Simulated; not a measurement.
# Sn: an energy map of one atom and further scans, part 2 of 2

The task, for Sn: map the energy of atom 1 (Sn) over a plane and see what random moves of the atoms cost.

DFT PBEsol, scalar-relativistic, plane waves, PAW. Earlier steps stand in the parts before.

### 12 Point rms move = 0.532 Å

Input file input.yaml:

```yaml
crystal:
  lattice:
    - [6.5422546937, 0.0294203536, 0.0327644926]
    - [-0.0294203536, -6.5578772439, 0.0103461451]
    - [-0.0327644926, 0.0103461451, -6.4668424467]
  atoms:
    - { symbol: Sn, position: [0.547354877, -0.0301833883, -0.0305883501] }
    - { symbol: Sn, position: [0.0013374602, 0.5478764177, 0.0564389296] }
    - { symbol: Sn, position: [-0.0888918655, -0.0424771544, 0.4995496011] }
    - { symbol: Sn, position: [0.4417489257, 0.4337482269, 0.518754128] }
    - { symbol: Sn, position: [0.8379505974, 0.8095930212, 0.7606214025] }
    - { symbol: Sn, position: [0.236544915, 0.2740456238, 0.6796959901] }
    - { symbol: Sn, position: [0.2684361044, 0.7051113996, 0.2979049757] }
    - { symbol: Sn, position: [0.7555189858, 0.3022858536, 0.2176233231] }
basis:
  ecutwfc: 420
kpoints:
  mp_grid: { grid: [10, 10, 10] }
hamiltonian:
  xc: pbesol
scf:
  occupations: { method: gaussian, width: 0.15 }
output:
  forces: true
  stress: true
  eigenvalues: true
  write_density: true
  write_potential: true
  elf: true
  volumetric_format: npy
```

Command:

```console
> dft run input.yaml --threads 2 --pin off --max-ram 5120MiB --backend cpu --events-out ev --progress --plain --runs-dir out
```

The program printed:

```text
Warning: RAYON_NUM_THREADS=2 ignored (pool sized by the plan → 2); use --threads N
Engine: dft, x86_64-unknown-linux-gnu
Pseudopotentials: kind: paw
Pseudopotential: Sn, paw, valence charge 14, recommended cutoff 420 eV (normal), Sn.paw
Functional definition: PBEsol
  exchange = pbesol_x
  correlation = pbesol_c
Crystal: 8 atoms, lattice volume = 277.436 Å³
Basis set: ecut = 420 eV, 5427 PW (Γ), exchange–correlation on 90×90×90 points (8 copies of the dense FFT grid, shifted against one another)
Bands: 68, of which v1, the nominal top of the filled ones, is band 56 counted from 1 (55 counted from 0)
Symmetry: 1 space group operations
Space group: P1 (ITA 1), of the structure as read, at distance tolerance 6.5e-5 Å
k-points: 504 of 1000 (time reversal used)
Non-local potential: Sn, projectors of the file, l = 0: 2, l = 1: 2, l = 2: 2, l = 3: 2
PAW form: soft (Blöchl's): semilocal exchange-correlation on the pseudo side does not see the compensation charge
PAW frozen core: Sn, regenerated for the run's functional, and the local potential with it (the file was generated under x = pbe(κ = 0.804, μ = 0.2195149727645171), c = pbe(β = 0.06672455060314922))
PAW one-centre angular grid: Sn, 590 points (default); XC on 64 Gauss nodes
Initial density: superposition of atomic densities (neutral atoms: chi_scale 0, normalization atom), corrected by the library's trained network
Initial wavefunctions: pseudopotential atomic-orbital guess
Functional: x = pbesol(κ = 0.804, μ = 0.12345679012345678), c = pbesol(β = 0.046)
SCF iter   1: F=—  HF=-47583.628415 eV  |F-HF|=—  |Δ(HF+E_count)|=         —  Δρ=3.34e-3  dr2=2.96e-2  ethr=1.77e-3  ⟨swp⟩=8.3  Hψ=165854  notcnv=0
preconditioner: auto → LDOS  [metal: Δε(μ)=0.002 eV  Ē_g=19.558 eV  σ=0.150 eV  W_gap=0.01  n_scr=60 (ndim 8)  ℏωp=23.6 eV  f_vac=0.076  D(μ)=2.74/eV (n_scr^D=6)  β→1.0]
SCF iter   2: F=—  HF=-47583.627957 eV  |F-HF|=—  |Δ(HF+E_count)|=   4.58e-4  Δρ=2.26e-3  dr2=1.37e-2  ethr=2.64e-5  ⟨swp⟩=2.0  Hψ=68300  notcnv=0  defer=70
SCF iter   3: F=—  HF=-47583.620705 eV  |F-HF|=—  |Δ(HF+E_count)|=   7.25e-3  Δρ=3.28e-4  dr2=3.63e-4  ethr=1.22e-5  ⟨swp⟩=2.0  Hψ=60498  notcnv=0  defer=70
SCF iter   4: F=—  HF=-47583.620724 eV  |F-HF|=—  |Δ(HF+E_count)|=   1.92e-5  Δρ=1.11e-4  dr2=4.61e-5  ethr=3.24e-7  ⟨swp⟩=2.0  Hψ=60789  notcnv=0  defer=70
SCF iter   5: F=—  HF=-47583.620684 eV  |F-HF|=—  |Δ(HF+E_count)|=   3.99e-5  Δρ=2.67e-5  dr2=2.70e-6  ethr=4.12e-8  ⟨swp⟩=2.0  Hψ=60506  notcnv=0  defer=70
SCF iter   6: F=—  HF=-47583.620685 eV  |F-HF|=—  |Δ(HF+E_count)|=   2.15e-7  Δρ=7.19e-6  dr2=1.61e-7  ethr=2.41e-9  ⟨swp⟩=2.0  Hψ=60654  notcnv=0  defer=70
SCF iter   7: F=-47583.620685 eV  HF=-47583.620685 eV  |F-HF|=1.69e-9  |Δ(HF+E_count)|=   4.32e-8  Δρ=2.29e-6  dr2=1.70e-8  ethr=8.93e-11  ⟨swp⟩=16.7  Hψ=283209  notcnv=0
SCF 1 converged in 7 iterations: F = -47583.620685 eV  dr2 = 1.70e-8
SCF converged after 7 iterations
Free energy (F): -47583.620685 eV
Harris-Foulkes:  -47583.620685 eV  (|F-HF|=1.69e-9)
Internal energy: -47583.589372 eV  (E = F + TS)
E sigma→0 (E₀):  -47583.605028 eV
Entropy (-TS):   -0.031313 eV (-3.914 meV/atom)
Fermi energy:    7.351612 eV
--- Per-component energies (eV) ---
  E_band       = -1076.903025
  E_kinetic    = 1519.022510
  E_local      = -10062.272523  (includes V_loc(G=0)·N_el)
  E_nonlocal   = -240.603818
  E_hartree    = 5664.577560
  E_xc         = -3040.223483
  E_vxc        = -782.977667  (∫ρ·V_xc dr)
  E_paw        = -32522.114145  (= ΣΔE_a)
  E_vpaw       = -2839.230571  (= ΣTr[D̂ρ^β])
  E_aug_tail   = -0.000003  (compensation charges beyond the density's cutoff)
  E_ewald      = -8904.254187
  E_core_change = 2.278718  (= ΣΔE_core)
  E_smearing   = -0.031313  (= −TS)
  E_closure    = -0.000000  (closes the sum)
  Σ components = -47583.620685   (vs F -47583.620685, Δ=0.00e0)
--- Forces (eV/Å), atoms counted from 1 ---
  atom   1  Sn    -2.52599106    -1.43250042    -1.44866905
  atom   2  Sn     0.84189877    -0.16751847     3.13129180
  atom   3  Sn     5.75999998   -10.11099543    17.70609385
  atom   4  Sn    15.90082941    -9.69742821    10.00554883
  atom   5  Sn    -3.99710942    10.68831658   -15.94058073
  atom   6  Sn   -14.31821447    11.62529828   -12.26614570
  atom   7  Sn     0.79961059    -3.61942813     0.26755716
  atom   8  Sn    -2.46100795     2.71426698    -1.45508411
  max |Σ_I F_I| component: 1.58e-5 eV/Å
--- Stress (GPa, compression-positive) ---
       15.638361     -12.725983      12.989861
      -12.725983      13.763647     -17.550100
       12.989860     -17.550098      24.991451
  P = ⅓ Tr σ = 18.1312 GPa (181.312 kbar)
--- Band table (eV; the first three rows and the last of 504) ---
  k-point 0: bands = ["-17.0678", "-16.9716", "-15.8854", "-15.8192", "-15.7539", "-15.6915", "-14.8533", "-14.8509", "-14.7763", "-14.7716", "-14.7048", "-14.6125", "-14.5483", "-14.5232", "-14.4867", "-14.4609", "-14.4324", "-14.3554", "-14.3154", "-14.2863", "-14.2281", "-14.2165", "-14.2072", "-14.1838", "-14.1508", "-14.1118", "-14.0893", "-14.0769", "-14.0508", "-13.9868", "-13.9644", "-13.9453", "-13.9381", "-13.9328", "-13.9220", "-13.9065", "-13.8629", "-13.8524", "-13.6837", "-13.5035", "-3.7580", "-2.4395", "-1.4681", "-0.3024", "0.2243", "0.6050", "1.7102", "4.3958", "4.6009", "4.8023", "4.8694", "5.2574", "5.4701", "6.4147", "6.7027", "6.9453", "7.3020", "7.3588", "8.1928", "8.2687", "8.4309", "8.9174", "9.6187", "9.7088", "10.1424", "10.6721", "11.7575", "13.4946"]
  k-point 1: bands = ["-17.0677", "-16.9716", "-15.8854", "-15.8192", "-15.7539", "-15.6915", "-14.8542", "-14.8497", "-14.7784", "-14.7703", "-14.7048", "-14.6123", "-14.5480", "-14.5227", "-14.4882", "-14.4612", "-14.4317", "-14.3562", "-14.3158", "-14.2837", "-14.2276", "-14.2166", "-14.2075", "-14.1833", "-14.1501", "-14.1133", "-14.0893", "-14.0769", "-14.0505", "-13.9871", "-13.9654", "-13.9456", "-13.9381", "-13.9318", "-13.9217", "-13.9061", "-13.8635", "-13.8525", "-13.6837", "-13.5035", "-3.7323", "-2.4521", "-1.5425", "-0.2916", "0.2128", "0.6896", "1.7582", "4.2280", "4.5320", "4.7205", "5.0016", "5.2802", "5.5100", "6.2503", "6.6197", "7.0309", "7.2753", "7.5252", "8.0261", "8.3889", "8.5763", "9.0161", "9.6558", "9.7966", "10.2102", "10.8197", "11.9189", "13.3044"]
  k-point 2: bands = ["-17.0677", "-16.9716", "-15.8853", "-15.8194", "-15.7539", "-15.6915", "-14.8554", "-14.8477", "-14.7820", "-14.7689", "-14.7049", "-14.6116", "-14.5472", "-14.5214", "-14.4917", "-14.4619", "-14.4303", "-14.3581", "-14.3165", "-14.2778", "-14.2261", "-14.2165", "-14.2083", "-14.1812", "-14.1485", "-14.1176", "-14.0893", "-14.0770", "-14.0498", "-13.9878", "-13.9680", "-13.9462", "-13.9380", "-13.9294", "-13.9210", "-13.9053", "-13.8653", "-13.8527", "-13.6839", "-13.5035", "-3.6568", "-2.5006", "-1.7074", "-0.2614", "0.1956", "0.8501", "1.9267", "3.9361", "4.3326", "4.7354", "4.9869", "5.3321", "5.5125", "5.9233", "6.6355", "7.1214", "7.3092", "7.6503", "7.9781", "8.5661", "8.8689", "9.2183", "9.8294", "10.0351", "10.5715", "11.1137", "12.1671", "12.8430"]
  k-point 503: bands = ["-17.0678", "-16.9717", "-15.8855", "-15.8200", "-15.7538", "-15.6916", "-14.8570", "-14.8474", "-14.7787", "-14.7708", "-14.7003", "-14.6146", "-14.5416", "-14.5202", "-14.4936", "-14.4566", "-14.4294", "-14.3625", "-14.3230", "-14.3011", "-14.2236", "-14.2109", "-14.1924", "-14.1859", "-14.1371", "-14.1212", "-14.0971", "-14.0708", "-14.0596", "-13.9825", "-13.9731", "-13.9493", "-13.9376", "-13.9300", "-13.9127", "-13.8919", "-13.8698", "-13.8590", "-13.6840", "-13.5053", "-2.9242", "-2.8154", "-2.0484", "-1.0201", "0.1157", "1.2160", "1.9292", "2.2994", "5.1982", "5.3650", "5.6532", "6.0596", "6.4248", "6.4731", "6.6510", "7.0784", "7.3892", "7.5540", "7.9162", "8.5247", "8.7487", "9.7134", "10.1478", "10.2220", "10.9221", "11.0875", "11.6806", "12.4177"]
```

It took 4.8 min on 2 threads of Intel Xeon 6975P-C (Granite Rapids), shared host; peak memory 4.2 GiB.

Density in a lattice plane of the grid's cell (edges 6.54 and 6.47 Å, at 0.958 of the third edge), which holds Sn.

Ten even steps from '0' (0.01 e/Å³) to '9' (14.53 e/Å³):
```
000000000002697300000000
000000000001243100000000
000000000000000000000000
000000000000000000000000
000000000000000000000000
000000000000000000000000
000000000000000000000000
000000000000000000000111
100000000000000000002564
200000000000000000003796
100000000000000000002564
000000000000000000000111
000000000000000000000000
000000000000000000000000
000000000000000000000000
000000000000000000000000
000000000000000000000000
000000000000000000000000
000000000000232100000000
000000000002586200000000
```
Columns run along the first of these edges and rows up along the second, over one cell in 24 and 20 even steps from the bottom left corner. Atoms in the plane (fractional): Sn at (0.55, 0.97), Sn at (0.91, 0.50).

ELF in the same plane.

Values, 12 rows by 12 columns:
```
0.28 0.07 0.04 0.20 0.51 0.35 0.07 0.04 0.31 0.51 0.44 0.40
0.43 0.18 0.06 0.17 0.47 0.41 0.34 0.33 0.43 0.45 0.35 0.37
0.54 0.31 0.12 0.14 0.29 0.43 0.40 0.39 0.45 0.37 0.36 0.42
0.46 0.40 0.19 0.12 0.12 0.14 0.15 0.18 0.33 0.45 0.44 0.43
0.29 0.34 0.25 0.11 0.06 0.04 0.03 0.09 0.34 0.41 0.27 0.11
0.14 0.32 0.34 0.16 0.08 0.04 0.02 0.07 0.37 0.36 0.10 0.00
0.28 0.40 0.42 0.30 0.23 0.12 0.04 0.05 0.31 0.38 0.26 0.10
0.42 0.48 0.40 0.40 0.38 0.25 0.10 0.06 0.15 0.44 0.42 0.38
0.35 0.26 0.28 0.37 0.39 0.36 0.30 0.20 0.13 0.18 0.34 0.41
0.06 0.07 0.14 0.25 0.39 0.49 0.41 0.35 0.30 0.17 0.10 0.08
0.02 0.02 0.05 0.18 0.47 0.40 0.30 0.28 0.31 0.30 0.13 0.05
0.08 0.02 0.03 0.20 0.50 0.34 0.03 0.01 0.30 0.38 0.32 0.19
```
Columns run along the first of these edges and rows up along the second, over one cell in 12 and 12 even steps from the bottom left corner. Atoms in the plane (fractional): Sn at (0.55, 0.97), Sn at (0.91, 0.50).

Both are smooth fields of the valence electrons: close to the nuclei they are not physical.

The highest ELF values outside the cores: 0.64 on the Sn–Sn line, 1.5 Å from Sn; 0.62 between the atoms, 1.6 Å from Sn; 0.60 beside Sn, off the lines to its neighbours, 1.5 Å from Sn.

### 13 rms move = 0.370 Å

Input file input.yaml:

```yaml
crystal:
  lattice:
    - [6.6850954589, -0.0885630295, -0.0752421431]
    - [0.0885630295, -6.4660774516, -0.0026809038]
    - [0.0752421431, -0.0026809038, -6.4830467129]
  atoms:
    - { symbol: Sn, position: [0.4653949975, 0.0174141739, -0.0216616268] }
    - { symbol: Sn, position: [0.0431622565, 0.5039179901, 0.0383533896] }
    - { symbol: Sn, position: [0.0220247031, 0.0080004946, 0.514310952] }
    - { symbol: Sn, position: [0.5379929894, 0.4792651988, 0.4713675802] }
    - { symbol: Sn, position: [0.7464115711, 0.796112005, 0.7469882075] }
    - { symbol: Sn, position: [0.2143270463, 0.2387382992, 0.7311861005] }
    - { symbol: Sn, position: [0.1946959264, 0.6948831211, 0.2057843195] }
    - { symbol: Sn, position: [0.7759905098, 0.2616687172, 0.3136710775] }
basis:
  ecutwfc: 420
kpoints:
  mp_grid: { grid: [10, 10, 10] }
hamiltonian:
  xc: pbesol
scf:
  occupations: { method: gaussian, width: 0.15 }
output:
  forces: true
  stress: true
  eigenvalues: true
```

Command:

```console
> dft run input.yaml --threads 2 --pin off --max-ram 5120MiB --backend cpu --events-out ev --progress --plain --runs-dir out
```

The program printed:

```text
Warning: RAYON_NUM_THREADS=2 ignored (pool sized by the plan → 2); use --threads N
[... 6 set-up lines as earlier in the session ...]
Crystal: 8 atoms, lattice volume = 280.151 Å³
Basis set: ecut = 420 eV, 5483 PW (Γ), exchange–correlation on 90×90×90 points (8 copies of the dense FFT grid, shifted against one another)
Bands: 68, of which v1, the nominal top of the filled ones, is band 56 counted from 1 (55 counted from 0)
[... 2 set-up lines as earlier in the session ...]
k-points: 504 of 1000 (time reversal used)
[... 7 set-up lines as earlier in the session ...]
SCF iter   1: F=—  HF=-47587.867860 eV  |F-HF|=—  |Δ(HF+E_count)|=         —  Δρ=3.13e-3  dr2=4.18e-2  ethr=1.77e-3  ⟨swp⟩=8.3  Hψ=164051  notcnv=0
preconditioner: auto → LDOS  [metal: Δε(μ)=0.003 eV  Ē_g=19.325 eV  σ=0.150 eV  W_gap=0.01  n_scr=66 (ndim 8)  ℏωp=23.3 eV  f_vac=0.089  D(μ)=2.03/eV (n_scr^D=6)  β→1.0]
SCF iter   2: F=—  HF=-47587.865635 eV  |F-HF|=—  |Δ(HF+E_count)|=   2.23e-3  Δρ=2.32e-3  dr2=2.22e-2  ethr=3.74e-5  ⟨swp⟩=2.0  Hψ=70633  notcnv=0  defer=668
SCF iter   3: F=—  HF=-47587.856124 eV  |F-HF|=—  |Δ(HF+E_count)|=   9.51e-3  Δρ=3.21e-4  dr2=4.25e-4  ethr=1.99e-5  ⟨swp⟩=2.0  Hψ=60094  notcnv=0  defer=668
SCF iter   4: F=—  HF=-47587.856067 eV  |F-HF|=—  |Δ(HF+E_count)|=   5.61e-5  Δρ=1.14e-4  dr2=4.46e-5  ethr=3.80e-7  ⟨swp⟩=2.0  Hψ=60296  notcnv=0  defer=668
SCF iter   5: F=—  HF=-47587.856039 eV  |F-HF|=—  |Δ(HF+E_count)|=   2.86e-5  Δρ=2.05e-5  dr2=1.35e-6  ethr=3.98e-8  ⟨swp⟩=2.0  Hψ=60072  notcnv=0  defer=668
SCF iter   6: F=-47587.856040 eV  HF=-47587.856040 eV  |F-HF|=2.72e-8  |Δ(HF+E_count)|=   1.01e-6  Δρ=4.98e-6  dr2=8.13e-8  ethr=8.93e-11  ⟨swp⟩=11.0  Hψ=190527  notcnv=0
SCF 1 converged in 6 iterations: F = -47587.856040 eV  dr2 = 8.13e-8
SCF converged after 6 iterations
Free energy (F): -47587.856040 eV
Harris-Foulkes:  -47587.856040 eV  (|F-HF|=2.72e-8)
Internal energy: -47587.832274 eV  (E = F + TS)
E sigma→0 (E₀):  -47587.844157 eV
Entropy (-TS):   -0.023766 eV (-2.971 meV/atom)
Fermi energy:    7.329172 eV
--- Per-component energies (eV) ---
  E_band       = -1074.284635
  E_kinetic    = 1512.717807
  E_local      = -9916.762531  (includes V_loc(G=0)·N_el)
  E_nonlocal   = -240.885451
  E_hartree    = 5597.055671
  E_xc         = -3036.495529
  E_vxc        = -778.657266  (∫ρ·V_xc dr)
  E_paw        = -32525.370556  (= ΣΔE_a)
  E_vpaw       = -2844.812093  (= ΣTr[D̂ρ^β])
  E_aug_tail   = -0.000003  (compensation charges beyond the density's cutoff)
  E_ewald      = -8980.370400
  E_core_change = 2.278718  (= ΣΔE_core)
  E_smearing   = -0.023766  (= −TS)
  E_closure    = -0.000000  (closes the sum)
  Σ components = -47587.856040   (vs F -47587.856040, Δ=0.00e0)
--- Forces (eV/Å), atoms counted from 1 ---
  atom   1  Sn     0.43520282     0.34938003    -1.59721880
  atom   2  Sn   -14.19538302    15.34395133    14.11208979
  atom   3  Sn    -0.87172254     3.13873802     2.09136318
  atom   4  Sn    -5.15041467    -4.50740070    -3.38592337
  atom   5  Sn    -0.16875687     1.57912251    -0.18460212
  atom   6  Sn     2.51042133    -2.88098867    -1.26282172
  atom   7  Sn    14.32471527   -16.45084813   -14.20252025
  atom   8  Sn     3.11595581     3.42804917     4.42965015
  max |Σ_I F_I| component: 1.81e-5 eV/Å
--- Stress (GPa, compression-positive) ---
       11.402881      -5.630218      -6.892859
       -5.630217      15.108050      13.193675
       -6.892857      13.193675      10.369324
  P = ⅓ Tr σ = 12.2934 GPa (122.934 kbar)
--- Band table (eV; the first three rows and the last of 504) ---
  k-point 0: bands = ["-17.5510", "-16.2113", "-16.1939", "-15.2404", "-14.9912", "-14.9420", "-14.9356", "-14.7919", "-14.6957", "-14.6636", "-14.6492", "-14.5754", "-14.5573", "-14.5115", "-14.4200", "-14.4084", "-14.3704", "-14.3121", "-14.2917", "-14.2729", "-14.2469", "-14.2194", "-14.1946", "-14.1731", "-14.1596", "-14.1206", "-14.0816", "-14.0521", "-14.0493", "-14.0382", "-14.0007", "-13.9673", "-13.9625", "-13.9255", "-13.9127", "-13.8893", "-13.8605", "-13.7889", "-13.7768", "-13.7547", "-3.7212", "-2.0745", "-1.2909", "-0.3908", "-0.1245", "1.0498", "1.1011", "4.4391", "4.5487", "4.6824", "4.8534", "4.9918", "5.2443", "6.4270", "6.9345", "7.2151", "7.4508", "7.5921", "7.9671", "8.1480", "8.3041", "8.5085", "8.7875", "9.2883", "9.8069", "10.6547", "12.0417", "13.4925"]
  k-point 1: bands = ["-17.5510", "-16.2113", "-16.1939", "-15.2404", "-14.9909", "-14.9422", "-14.9364", "-14.7920", "-14.6949", "-14.6625", "-14.6482", "-14.5770", "-14.5605", "-14.5119", "-14.4191", "-14.4060", "-14.3687", "-14.3115", "-14.2940", "-14.2721", "-14.2461", "-14.2194", "-14.1948", "-14.1738", "-14.1594", "-14.1219", "-14.0810", "-14.0521", "-14.0496", "-14.0380", "-14.0008", "-13.9675", "-13.9630", "-13.9249", "-13.9122", "-13.8894", "-13.8604", "-13.7889", "-13.7773", "-13.7547", "-3.6957", "-2.1402", "-1.2818", "-0.3895", "-0.1127", "0.8820", "1.3707", "4.3785", "4.5157", "4.6103", "4.7948", "4.9782", "5.2686", "6.1928", "6.9393", "7.2221", "7.4086", "7.6846", "8.0475", "8.2420", "8.3824", "8.6414", "8.9453", "9.3803", "9.9512", "10.6419", "12.2486", "13.3817"]
  k-point 2: bands = ["-17.5510", "-16.2112", "-16.1939", "-15.2405", "-14.9899", "-14.9430", "-14.9383", "-14.7921", "-14.6931", "-14.6589", "-14.6452", "-14.5820", "-14.5685", "-14.5125", "-14.4181", "-14.3995", "-14.3635", "-14.3100", "-14.2999", "-14.2705", "-14.2441", "-14.2192", "-14.1954", "-14.1756", "-14.1590", "-14.1253", "-14.0795", "-14.0524", "-14.0501", "-14.0375", "-14.0011", "-13.9683", "-13.9639", "-13.9237", "-13.9108", "-13.8898", "-13.8603", "-13.7890", "-13.7787", "-13.7545", "-3.6204", "-2.3115", "-1.2616", "-0.3867", "-0.0811", "0.7775", "1.7579", "4.2001", "4.3832", "4.5003", "4.6352", "4.9961", "5.3494", "5.7216", "6.8023", "7.0631", "7.3901", "7.9950", "8.1946", "8.5763", "8.7332", "8.9183", "9.3438", "9.5887", "10.2878", "10.7684", "12.7074", "13.0038"]
  k-point 503: bands = ["-17.5510", "-16.2113", "-16.1939", "-15.2406", "-14.9943", "-14.9405", "-14.9345", "-14.7866", "-14.6855", "-14.6760", "-14.6374", "-14.5972", "-14.5603", "-14.5053", "-14.4276", "-14.4070", "-14.3410", "-14.3176", "-14.2899", "-14.2752", "-14.2488", "-14.2243", "-14.1981", "-14.1906", "-14.1619", "-14.1222", "-14.0662", "-14.0541", "-14.0409", "-14.0274", "-14.0013", "-13.9832", "-13.9587", "-13.9276", "-13.9087", "-13.8820", "-13.8592", "-13.7967", "-13.7748", "-13.7608", "-2.9577", "-2.4480", "-1.8669", "-1.3395", "0.7865", "1.0356", "1.4335", "1.9675", "5.2650", "5.4354", "5.6675", "5.8619", "6.2041", "6.6693", "6.7972", "6.9804", "7.0602", "7.3101", "7.4717", "7.9809", "8.9824", "9.4429", "10.1316", "10.5470", "10.7917", "11.1715", "11.4610", "11.8256"]
```

Wall time 3.3 min (2 threads of Intel Xeon 6975P-C (Granite Rapids), shared host).

The SCF converged, but the job hit its time limit in the analysis after it, so its record is incomplete and it isn't used below.

### 14 All points together

```
             point  energy above the reference (meV/cell)  pressure (GPa)  largest force (eV/Å)
rms move = 0.532 Å                                14413.4            18.1                 22.15
```

### 15 Summary of results

What follows sums up all 2 parts.

| quantity | value |
| --- | --- |
| highest point (energy map of one atom) | 2.946 eV/cell at (p, q) = (-0.600, -0.600) |
| lowest point away from the origin (energy map of one atom) | 0.324 eV/cell at (-0.300, 0.000) |
| points finished (rattled cells) | 1 |
| costliest of them (rattled cells) | 14413.4 meV/cell at rms move = 0.532 Å |

What this shows: Energy map of one atom: the undisturbed cell is the lowest computed point. Read as harmonic, the points at ±0.300 Å give force constants of 7.21 eV/Å² along p and 7.21 eV/Å² along q, so the site is nearly isotropic in this plane. Rattled cells: no fit is made from so few points. Where forces pass 15 eV/Å atoms stand far too close, the PAW spheres overlap strongly and those numbers are rough.
